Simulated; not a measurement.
# CO on Pd (Palladium) (100)

Aim: for Pd (Palladium), find where and how strongly CO adsorbs.

Program: an electronic-structure code. Level of theory: DFT r2SCAN, scalar-relativistic, plane waves, PAW. These are calculated values, not measurements.

2 further runs of the same task are left out: 2 set aside as unsound or not needed.

**1. The structure to begin with**

It takes space group P4mm (No. 99, tetragonal). Conventional cell: a = 2.763 Å, b = 2.763 Å, c = 22.861 Å, α = 90.00°, β = 90.00°, γ = 90.00°. Pd (site symmetry 4mm) is surrounded by 8 Pd at 2.76 Å. Pd (site symmetry 4mm) has 12 Pd at 2.75 to 2.76 Å as nearest neighbours. Pd (site symmetry 4mm) is surrounded by 12 Pd at 2.74 to 2.76 Å. Around Pd (site symmetry 4mm) lie 8 Pd at 2.74 to 2.76 Å.

As a file:

```
CELL_PARAMETERS angstrom
2.76299 0.00000 0.00000
0.00000 2.76299 0.00000
0.00000 0.00000 22.86119
ATOMIC_POSITIONS crystal
Pd 0.50000 0.50000 0.37181
Pd 0.00000 0.00000 0.45727
Pd 0.50000 0.50000 0.54178
Pd 0.00000 0.00000 0.62591
```

Planes are indexed in the bulk's conventional cell (Fm-3m (No. 225)), a = 3.907 Å, b = 3.907 Å, c = 3.907 Å, α = 90.00°, β = 90.00°, γ = 90.00°.

It is a (100) slab, 5.9 Å thick as cut, with 17 Å of vacuum; its outer planes are Pd (top) and Pd (bottom). An earlier relaxation, lower half held, gave -27941.2991 eV, work function 5.07 eV.

**2. Start: CO, top (Pd)**

File input.yaml:

```yaml
crystal:
  lattice:
    - [2.7629892872, 0.0, 0.0]
    - [0.0, 2.7629892872, 0.0]
    - [0.0, 0.0, 26.011185384]
  atoms:
    - { symbol: Pd, position: [0.5, 0.5, 0.3267824928] }
    - { symbol: Pd, position: [0.0, 0.0, 0.4018935818] }
    - { symbol: Pd, position: [0.5, 0.5, 0.47616607] }
    - { symbol: Pd, position: [0.0, 0.0, 0.550109432] }
    - { symbol: C, position: [0.0, 0.0, 0.6346884301] }
    - { symbol: O, position: [0.0, 0.0, 0.6789001791] }
basis:
  ecutwfc: 500
kpoints:
  mp_grid: { grid: [10, 10, 1] }
hamiltonian:
  xc: r2scan
scf:
  occupations: { method: gaussian, width: 0.1 }
output:
  forces: true
  eigenvalues: true
  write_density: true
  write_potential: true
  elf: true
  volumetric_format: npy
relax:
  adjacent_minimum: "off"
  f_tol: 0.03
  max_steps: 70
  constraints: [{ sites: [0, 1] }]
efield:
  axis: 3
  dipole_correction: true
```

Command:

```sh
$ dft run input.yaml --threads 2 --pin off --max-ram 5120MiB --backend cpu --events-out ev --progress --plain --runs-dir out
```

Standard output:

```text
Warning: RAYON_NUM_THREADS=2 ignored (pool sized by the plan → 2); use --threads N
Engine: dft, x86_64-unknown-linux-gnu
Pseudopotentials: kind: paw
Pseudopotential: Pd, paw, valence charge 18, recommended cutoff 500 eV (meta_gga), Pd.paw
Pseudopotential: C, paw, valence charge 4, recommended cutoff 500 eV (meta_gga), C.paw
Pseudopotential: O, paw, valence charge 6, recommended cutoff 500 eV (meta_gga), O.paw
Functional definition: r2SCAN
  parameter k0 = 0.174
  parameter k1 = 0.065
  parameter a1 = 4.9479
  exchange = r2scan_x(k0 = k0, k1 = k1, a1 = a1)
  correlation = r2scan_c
Crystal: 6 atoms, lattice volume = 198.572 Å³
Basis set: ecut = 500 eV, 4951 PW (Γ), exchange–correlation on 96×96×768 points (64 copies of the dense FFT grid, shifted against one another)
Bands: 50, of which v1, the nominal top of the filled ones, is band 41 counted from 1 (40 counted from 0)
Symmetry: 8 space group operations
Space group: P4mm (ITA 99), of the structure as read, at distance tolerance 5.8e-5 Å
k-points: 21 of 100
Non-local potential: Pd, projectors of the file, l = 0: 2, l = 1: 2, l = 2: 2, l = 3: 1
Non-local potential: C, projectors of the file, l = 0: 2, l = 1: 2, l = 2: 1
Non-local potential: O, projectors of the file, l = 0: 2, l = 1: 2, l = 2: 1
PAW form: soft (Blöchl's): semilocal exchange-correlation on the pseudo side does not see the compensation charge
PAW frozen core: Pd, regenerated for the run's functional (the file was generated under x = pbe(κ = 0.804, μ = 0.2195149727645171), c = pbe(β = 0.06672455060314922))
PAW frozen core: C, regenerated for the run's functional (the file was generated under x = pbe(κ = 0.804, μ = 0.2195149727645171), c = pbe(β = 0.06672455060314922))
PAW frozen core: O, regenerated for the run's functional (the file was generated under x = pbe(κ = 0.804, μ = 0.2195149727645171), c = pbe(β = 0.06672455060314922))
PAW one-centre angular grid: Pd, 590 points (default); XC on 160 Gauss nodes
PAW one-centre angular grid: C, 302 points (default); XC on 239 of its mesh's 2573 points in the sphere
PAW one-centre angular grid: O, 302 points (default); XC on 160 Gauss nodes
Initial density: superposition of atomic densities (neutral atoms: chi_scale 0, normalization atom), corrected by the library's trained network
Initial wavefunctions: pseudopotential atomic-orbital guess
Functional: x = r2scan, c = r2scan; τ floored in thin density (d = 2e-4 eV/Å³)
SCF iter   1: F=—  HF=-28760.157108 eV  |F-HF|=—  |Δ(HF+E_count)|=         —  Δρ=1.49e-2  dr2=8.15e-1  dr2_τ=3.32e-1  ethr=1.77e-3  p=-0.019 e·Å  D=-1.76e-2 V/Å  ΔV_dip=0.46 eV  dr2_dipole=7.64e-2  V_vac-E_F(+/−)=5.77/5.31 eV  ⟨swp⟩=8.9  Hψ=4970  notcnv=0  defer=17
efield: sawtooth ramp at fractional position 0.9528 (placed from the atoms, in the widest stretch of the axis that holds none; the zero of the levels goes with the place), width 0.1000; the density the first Hamiltonian is built on has a dipole p = -0.019 e·Å; the dipole correction subtracts the counter field D = -1.76e-2 V/Å, which shifts the + side's vacuum level by +0.46 eV against the − side's; the planar-averaged density in the ramp window peaks in size at 2.7e-5 e/Å³
preconditioner: auto → LDOS  [metal: Δε(μ)=0.021 eV  Ē_g=8.783 eV  σ=0.100 eV  W_gap=0.12  n_scr=38 (ndim 8)  ℏωp=18.6 eV  f_vac=0.550  D(μ)=9.21/eV (n_scr^D=82)  β→1.0]
SCF iter   2: F=—  HF=-28760.250659 eV  |F-HF|=—  |Δ(HF+E_count)|=   9.36e-2  Δρ=1.27e-2  dr2=3.63e-1  dr2_τ=2.19e-2  ethr=9.94e-4  p=-0.016 e·Å  D=-1.48e-2 V/Å  ΔV_dip=0.39 eV  dr2_dipole=1.09e-2  V_vac-E_F(+/−)=5.53/5.14 eV  ⟨swp⟩=2.2  Hψ=1767  notcnv=0  defer=67
SCF iter   3: F=—  HF=-28760.186813 eV  |F-HF|=—  |Δ(HF+E_count)|=   6.38e-2  Δρ=3.36e-3  dr2=9.62e-2  dr2_τ=2.77e-3  ethr=4.43e-4  p=-0.011 e·Å  D=-1.02e-2 V/Å  ΔV_dip=0.27 eV  dr2_dipole=1.33e-2  V_vac-E_F(+/−)=5.41/5.14 eV  ⟨swp⟩=2.0  Hψ=1576  notcnv=0  defer=67
SCF iter   4: F=—  HF=-28760.183233 eV  |F-HF|=—  |Δ(HF+E_count)|=   3.58e-3  Δρ=1.96e-3  dr2=2.45e-2  dr2_τ=2.83e-4  ethr=1.17e-4  p=-0.011 e·Å  D=-1.04e-2 V/Å  ΔV_dip=0.27 eV  dr2_dipole=3.39e-3  V_vac-E_F(+/−)=5.44/5.17 eV  ⟨swp⟩=1.7  Hψ=1231  notcnv=0  defer=67
SCF iter   5: F=—  HF=-28760.183118 eV  |F-HF|=—  |Δ(HF+E_count)|=   1.15e-4  Δρ=9.57e-4  dr2=6.65e-3  dr2_τ=1.78e-4  ethr=2.99e-5  p=-0.012 e·Å  D=-1.10e-2 V/Å  ΔV_dip=0.28 eV  dr2_dipole=4.38e-5  V_vac-E_F(+/−)=5.42/5.13 eV  ⟨swp⟩=2.0  Hψ=1172  notcnv=0  defer=67
SCF iter   6: F=—  HF=-28760.183077 eV  |F-HF|=—  |Δ(HF+E_count)|=   4.12e-5  Δρ=6.16e-4  dr2=2.11e-3  dr2_τ=1.34e-5  ethr=8.11e-6  p=-0.012 e·Å  D=-1.14e-2 V/Å  ΔV_dip=0.30 eV  dr2_dipole=1.29e-4  V_vac-E_F(+/−)=5.44/5.14 eV  ⟨swp⟩=2.0  Hψ=1226  notcnv=0  defer=67
SCF iter   7: F=—  HF=-28760.183045 eV  |F-HF|=—  |Δ(HF+E_count)|=   3.18e-5  Δρ=4.23e-4  dr2=8.52e-4  dr2_τ=1.12e-5  ethr=2.58e-6  p=-0.012 e·Å  D=-1.13e-2 V/Å  ΔV_dip=0.29 eV  dr2_dipole=3.34e-5  V_vac-E_F(+/−)=5.44/5.15 eV  ⟨swp⟩=1.8  Hψ=1123  notcnv=0  defer=67
SCF iter   8: F=—  HF=-28760.183018 eV  |F-HF|=—  |Δ(HF+E_count)|=   2.68e-5  Δρ=1.62e-4  dr2=9.29e-5  dr2_τ=2.93e-6  ethr=1.04e-6  p=-0.013 e·Å  D=-1.14e-2 V/Å  ΔV_dip=0.30 eV  dr2_dipole=1.92e-6  V_vac-E_F(+/−)=5.45/5.15 eV  ⟨swp⟩=1.5  Hψ=1052  notcnv=0  defer=67
SCF iter   9: F=-28760.183010 eV  HF=-28760.183018 eV  |F-HF|=8.22e-6  |Δ(HF+E_count)|=   5.47e-7  Δρ=4.75e-5  dr2=1.12e-5  dr2_τ=2.54e-7  ethr=2.74e-8  p=-0.012 e·Å  D=-1.13e-2 V/Å  ΔV_dip=0.29 eV  dr2_dipole=1.79e-7  V_vac-E_F(+/−)=5.44/5.15 eV  ⟨swp⟩=21.4  Hψ=10245  notcnv=0
SCF 1 converged in 9 iterations: F = -28760.183010 eV  dr2 = 1.12e-5
relax step   1: F+E_penalty+E_count = -28760.18300970 eV  Δ(F+E_penalty+E_count) = +0.000e0 eV  max|allowed force component| = 2.150e0 eV/Å  Δτ_max = 0.0000 Å  (9 SCF iters, dr2 threshold 2.25e-5 eV, accepted)
[... from here on, the SCF cycles and remarks between the steps are left out ...]
relax step   2: F+E_penalty+E_count = -28760.53863646 eV  Δ(F+E_penalty+E_count) = -3.556e-1 eV  max|allowed force component| = 1.708e0 eV/Å  Δτ_max = 0.1403 Å  (7 SCF iters, dr2 threshold 1.00e-4 eV, accepted)
relax step   3: F+E_penalty+E_count = -28759.93741759 eV  Δ(F+E_penalty+E_count) = +6.012e-1 eV  max|allowed force component| = 7.751e0 eV/Å  Δτ_max = 0.1945 Å  (8 SCF iters, dr2 threshold 1.00e-4 eV, rejected (line search))
relax step   4: F+E_penalty+E_count = -28760.65822250 eV  Δ(F+E_penalty+E_count) = -1.196e-1 eV  max|allowed force component| = 3.875e-1 eV/Å  Δτ_max = 0.0929 Å  (11 SCF iters, accepted)
relax step   5: F+E_penalty+E_count = -28760.66282519 eV  Δ(F+E_penalty+E_count) = -4.603e-3 eV  max|allowed force component| = 2.437e-1 eV/Å  Δτ_max = 0.0307 Å  (7 SCF iters, dr2 threshold 9.38e-6 eV, accepted)
relax step   6: F+E_penalty+E_count = -28760.66307824 eV  Δ(F+E_penalty+E_count) = -2.530e-4 eV  max|allowed force component| = 5.347e-3 eV/Å  Δτ_max = 0.0017 Å  (5 SCF iters, dr2 threshold 3.71e-6 eV, accepted)
relax step   7: F+E_penalty+E_count = -28760.66307854 eV  Δ(F+E_penalty+E_count) = -2.976e-7 eV  max|allowed force component| = 4.994e-3 eV/Å  Δτ_max = 0.0000 Å  (3 SCF iters, accepted)
iter 1 solved again at ethr=6.37e-11 eV; its pass at ethr=3.10e-3 eV (dr2=5.23e-8 eV) is discarded
SCF iter   1: F=—  HF=-28760.663079 eV  |F-HF|=—  |Δ(HF+E_count)|=         —  Δρ=2.08e-6  dr2=5.27e-8  dr2_τ=4.40e-10  ethr=6.37e-11  p=-0.031 e·Å  D=-2.82e-2 V/Å  ΔV_dip=0.73 eV  dr2_dipole=1.71e-8  V_vac-E_F(+/−)=5.88/5.14 eV  ⟨swp⟩=1.0  Hψ=2959  notcnv=0
efield: sawtooth ramp at fractional position 0.9528 (kept from the solve that this one continues, or follows in the run), width 0.1000; the density the first Hamiltonian is built on has a dipole p = -0.031 e·Å; the dipole correction subtracts the counter field D = -2.82e-2 V/Å, which shifts the + side's vacuum level by +0.73 eV against the − side's; the planar-averaged density in the ramp window peaks in size at 1.4e-6 e/Å³
iter 2 met the thresholds in force, and the SCF goes on: an eigenvalue changes by 11.01 meV, over its tolerance of 10.00 meV (output.eigenvalues, Limitations)
SCF iter   2: F=-28760.663079 eV  HF=-28760.663079 eV  |F-HF|=8.15e-9  |Δ(HF+E_count)|=   3.53e-9  Δρ=1.51e-6  dr2=1.60e-8  dr2_τ=4.11e-10  ethr=6.37e-11  p=-0.031 e·Å  D=-2.82e-2 V/Å  ΔV_dip=0.73 eV  dr2_dipole=1.02e-9  V_vac-E_F(+/−)=5.88/5.14 eV  ⟨swp⟩=10.6  Hψ=6721  notcnv=0
iter 3 met the thresholds in force, and the SCF goes on: an eigenvalue changes by 10.27 meV, over its tolerance of 10.00 meV (output.eigenvalues, Limitations)
SCF iter   3: F=-28760.663079 eV  HF=-28760.663079 eV  |F-HF|=1.82e-11  |Δ(HF+E_count)|=   1.70e-9  Δρ=1.39e-6  dr2=5.89e-9  dr2_τ=5.43e-10  ethr=1.95e-11  p=-0.031 e·Å  D=-2.82e-2 V/Å  ΔV_dip=0.73 eV  dr2_dipole=1.13e-9  V_vac-E_F(+/−)=5.88/5.14 eV  ⟨swp⟩=9.0  Hψ=6801  notcnv=0
Mixer restart at iter 3: flushing history
SCF iter   4: F=-28760.663060 eV  HF=-28760.663079 eV  |F-HF|=1.89e-5  |Δ(HF+E_count)|=   2.15e-7  Δρ=2.41e-5  dr2=1.39e-5  dr2_τ=8.19e-8  ethr=7.18e-12  p=-0.031 e·Å  D=-2.83e-2 V/Å  ΔV_dip=0.74 eV  dr2_dipole=5.22e-6  V_vac-E_F(+/−)=5.88/5.14 eV  ⟨swp⟩=3.0  Hψ=2218  notcnv=0  κ⁻¹=1.0e0(r=1)
SCF iter   5: F=-28760.663078 eV  HF=-28760.663079 eV  |F-HF|=4.63e-7  |Δ(HF+E_count)|=   1.90e-7  Δρ=6.88e-6  dr2=4.19e-7  dr2_τ=6.80e-9  ethr=7.18e-12  p=-0.031 e·Å  D=-2.82e-2 V/Å  ΔV_dip=0.73 eV  dr2_dipole=5.51e-8  V_vac-E_F(+/−)=5.88/5.14 eV  ⟨swp⟩=3.3  Hψ=1876  notcnv=0  κ⁻¹=2.4e-3(r=2)
SCF iter   6: F=-28760.663079 eV  HF=-28760.663079 eV  |F-HF|=8.63e-8  |Δ(HF+E_count)|=   1.49e-8  Δρ=3.33e-6  dr2=8.87e-8  dr2_τ=1.59e-9  ethr=7.18e-12  p=-0.031 e·Å  D=-2.82e-2 V/Å  ΔV_dip=0.73 eV  dr2_dipole=6.54e-10  V_vac-E_F(+/−)=5.88/5.14 eV  ⟨swp⟩=9.6  Hψ=7632  notcnv=0
SCF 8 converged in 6 iterations: F = -28760.663079 eV  dr2 = 8.87e-8
WARN: The output density's exchange-correlation potential varies sharply where the density is thin. Do not read a vacuum level from v_tot or v_xc, or from such a field of the output density. On a cell that repeats whose density bears no net charge and no dipole along the vacuum's axis use v_es (v_loc + v_h of the components); under efield.dipole_correction with no amplitude use v_es + v_field, which holds any external_charges[].barrier, or the levels of the report's work_function block, which leave it out; under a non-zero efield.amplitude the vacuum is tilted and has no level; on a cell that repeats and bears such a dipole with no correction it is tilted too, and efield.dipole_correction with no amplitude gives each side of its ramp a level where efield: is served; in a cell that repeats whose density bears a net charge (total_charge, or a fill off its count) it is curved and has none; of a slab under crystal.periodic whose density bears no net charge use v_es, which has a level on each side, short of where the two are joined; of another it falls or rises all the way out and has none; of a slab beside external_charges read slab_vacuum_level instead, which it has where they leave it neutral. The grid or the basis barely resolves most such structure, and the values can differ between equally converged runs; as a rule a tighter scf.convergence.dr2_threshold does not remove it. Where the density itself ripples (under the LDA too) a higher basis.ecutwfc lessens it. The files hold the spikes' plane waves up to the density's cutoff. Files: v_tot_of_output_density and the like, and their columns of v_z.tsv (output.write_potential); v_xc_of_output_density and the like, and their columns of v_comp_z.tsv (output.write_potential_components). Measured: with its Gaussian average of σ = 0.25 Å subtracted twice, the exchange-correlation potential is over 0.1 eV at 14225 of the grid points where the equally averaged density (valence and model cores) is under 1e-3 e/Å³, and 1.04 eV at the most among them, at an averaged density of 1.0e-8 e/Å³. The input density's (outcome.potential() and, of a run that writes arrays, v_tot and v_xc) is over 0.1 eV, so measured, at 14159 points of its own thin density, 1.02 eV at the most. See output.write_potential in the manual, Limitations
SCF converged after 6 iterations
an eigenvalue changed by more than its tolerance at an iteration that met the thresholds in force, so the SCF went on 2 times, its first undamped step at iteration 3: the last check found none over its tolerance
Free energy (F): -28760.663079 eV
Harris-Foulkes:  -28760.663079 eV  (|F-HF|=8.63e-8)
Internal energy: -28760.624951 eV  (E = F + TS)
E sigma→0 (E₀):  -28760.644015 eV
Entropy (-TS):   -0.038128 eV (-6.355 meV/atom)
Fermi energy:    3.052936 eV
Dipole field:    D = -0.028204 V/Å  (p = -0.030950 e·Å, saw-weighted, corrected)
Work function:   Φ+ = 5.8779 eV   Φ− = 5.1443 eV
Levels:          The Fermi level and band energies are counted from a zero that moves with the ramp; work functions are not
--- Per-component energies (eV) ---
  E_band       = -1887.590852
  E_kinetic    = 2318.547559
  E_local      = -145925.056096  (includes V_loc(G=0)·N_el)
  E_nonlocal   = 947.369336
  E_hartree    = 71611.772735
  E_xc         = -756.407065
  E_vxc        = -1094.577110  (∫ρ·V_xc dr)
  E_paw        = -15349.296505  (= ΣΔE_a)
  E_vpaw       = -1434.828099  (= ΣTr[D̂ρ^β])
  E_aug_tail   = 0.001474  (compensation charges beyond the density's cutoff)
  E_vtau       = 79.638995  (kinetic-family band-sum trace: ∫τ·v_τ [+ j·A + Jᵃ·Aᵃ] dr)
  E_efield     = 0.000436  (sawtooth field / dipole correction)
  E_vefield    = -2.176684  (∫n·V_field dr)
  E_ewald      = 58394.308236
  E_core_change = -1.865061  (= ΣΔE_core)
  E_smearing   = -0.038128  (= −TS)
  E_closure    = 0.000000  (closes the sum)
  Σ components = -28760.663079   (vs F -28760.663079, Δ=0.00e0)
--- Forces (eV/Å), atoms counted from 1 ---
  atom   1  Pd    -0.00000000     0.00000000     0.05049033
  atom   2  Pd     0.00000000     0.00000000    -0.05036331
  atom   3  Pd    -0.00000000     0.00000000    -0.00040541
  atom   4  Pd     0.00000000     0.00000000    -0.00003906
  atom   5  C     -0.00000000     0.00000000     0.00497949
  atom   6  O     -0.00000000     0.00000000    -0.00461551
  max |Σ_I F_I| component: 4.65e-5 eV/Å
--- Band table (eV; the first three rows and the last of 21) ---
  k-point 0: bands = ["-84.1378", "-83.2583", "-83.2116", "-82.7884", "-49.4463", "-48.7133", "-48.7133", "-48.2342", "-48.0700", "-48.0700", "-48.0075", "-47.9953", "-47.9953", "-47.6535", "-47.6535", "-47.5555", "-22.7980", "-8.1669", "-5.1644", "-3.2331", "-3.0162", "-3.0162", "-2.1751", "-1.9737", "-1.8459", "-1.4035", "-1.3840", "-0.6559", "0.0250", "0.2543", "0.2543", "0.9186", "0.9186", "1.2814", "1.6112", "1.8060", "2.0376", "2.0376", "2.1269", "2.5933", "2.8532", "2.9835", "3.0589", "3.0589", "5.4071", "7.8150", "7.8150", "8.4010", "8.9263", "9.5019"]
[... 3 lines left out ...]
--- Relaxed structure (7 steps of the walk, 6 accepted, 0 SCFs on fresh bases) ---
  F+E_penalty+E_count = -28760.66307854 eV   max|allowed force component| = 4.994e-3 eV/Å
  atoms:
    - { symbol: Pd, position: [0.5, 0.5, 0.32678249279999994] }
    - { symbol: Pd, position: [0.0, 0.0, 0.40189358179999995] }
    - { symbol: Pd, position: [0.5, 0.5, 0.4774219492017551] }
    - { symbol: Pd, position: [-2.613921568538224e-35, 0.0, 0.5562328064514677] }
    - { symbol: C, position: [-1.3505261437447494e-34, 0.0, 0.627971134918439] }
    - { symbol: O, position: [-7.133827614135571e-35, 0.0, 0.6718133137974599] }
```

Wall time 2 min (2 threads of Intel Xeon Platinum 8488C (Sapphire Rapids), shared host); peak memory 1 GiB.

The steps of the relaxation:

```
step  energy from step 1 (eV/cell)  largest force component (eV/Å)
   1                        0.0000                          2.1503
   2                       -0.3556                          1.7077
   3                        0.2456                          7.7508
   4                       -0.4752                          0.3875
   5                       -0.4798                          0.2437
   6                       -0.4801                          0.0053
   7                       -0.4801                          0.0050
```

Step 1 is the start. Step 3 was tried and not accepted.

A dipole layer in the vacuum cancels the field that periodic copies would set up if the slab's two faces differ.

Atoms 1, 2, counted from 1, stay fixed.

This gives work function 5.88 eV (top face), 5.14 eV (bottom face); dipole along +c -0.031 e·Å per cell.

Plane-averaged electrostatic potential energy of an electron across the slab, counted from the Fermi level:

(z (Å), V (eV)): (2.71, 5.14), (3.25, 5.14), (3.52, 5.14), (4.06, 5.14), (4.34, 5.14), (4.88, 5.14), (5.15, 5.14), (5.69, 5.12), (5.96, 5.10), (6.50, 4.94), (7.04, 4.26), (7.32, 3.28), (7.86, -4.28), (8.13, -10.33), (8.67, -13.80), (8.94, -8.97), (9.48, -0.76), (9.75, -3.88), (10.30, -14.08), (10.57, -14.51), (11.11, -4.82), (11.65, -2.77), (11.92, -8.10), (12.46, -14.98), (12.73, -11.71), (13.28, -1.39), (13.55, -0.99), (14.09, -10.88), (14.36, -14.88), (14.90, -9.53), (15.44, 0.54), (15.72, 0.17), (16.26, -8.73), (16.53, -7.71), (17.07, -3.08), (17.34, -4.73), (17.88, -0.05), (18.15, 4.19), (18.70, 5.72), (18.97, 5.83), (19.51, 5.87), (20.05, 5.88), (20.32, 5.88), (20.86, 5.88), (21.13, 5.88), (21.68, 5.88), (21.95, 5.88), (22.49, 5.88), (22.76, 5.88), (23.30, 5.88)

Density in a lattice plane of the grid's cell (edges 2.76 and 26.01 Å, at 0.000 of the third edge), which holds Pd and C and O.

Values in e/Å³, 12 rows by 6 columns:
```
 0.00  0.00  0.00  0.00  0.00  0.00
 0.00  0.00  0.00  0.00  0.00  0.00
 0.00  0.00  0.00  0.00  0.00  0.00
 7.32  3.26  0.39  0.08  0.39  3.26
 3.57  1.79  0.40  0.17  0.40  1.79
 0.16  0.17  0.20  0.23  0.20  0.17
10.59  5.64  0.75  0.25  0.75  5.64
 0.11  0.14  0.22  0.27  0.22  0.14
 0.01  0.01  0.01  0.01  0.01  0.01
 0.00  0.00  0.00  0.00  0.00  0.00
 0.00  0.00  0.00  0.00  0.00  0.00
 0.00  0.00  0.00  0.00  0.00  0.00
```
Columns run along the first of these edges and rows up along the second, over one cell in 6 and 12 even steps from the bottom left corner. Atoms in the plane (fractional): Pd at (0.00, 0.40), Pd at (1.00, 0.56), C at (1.00, 0.63), O at (1.00, 0.67).

ELF in the same plane.

Ten even steps from ' ' (0.00) to '@' (0.89):
```
            
            
            
            
            
@@@@==  ==@@
@@%%==  ==%%
##**==..==**
--++--::--++
..::::::::::
..::::::::::
::++--::--++
..::::::::::
............
            
            
            
            
            
            
```
Columns run along the first of these edges and rows up along the second, over one cell in 6 and 20 even steps from the bottom left corner. Atoms in the plane (fractional): Pd at (0.00, 0.40), Pd at (1.00, 0.56), C at (1.00, 0.63), O at (1.00, 0.67).

Both are smooth fields of the valence electrons: close to the nuclei they are not physical.

Maxima of ELF outside the ion cores: 0.91 beside O, off the lines to its neighbours, 0.6 Å from O; 0.85 on the C–O line, 0.5 Å from C.

(Part 1 of 2 ends here.)
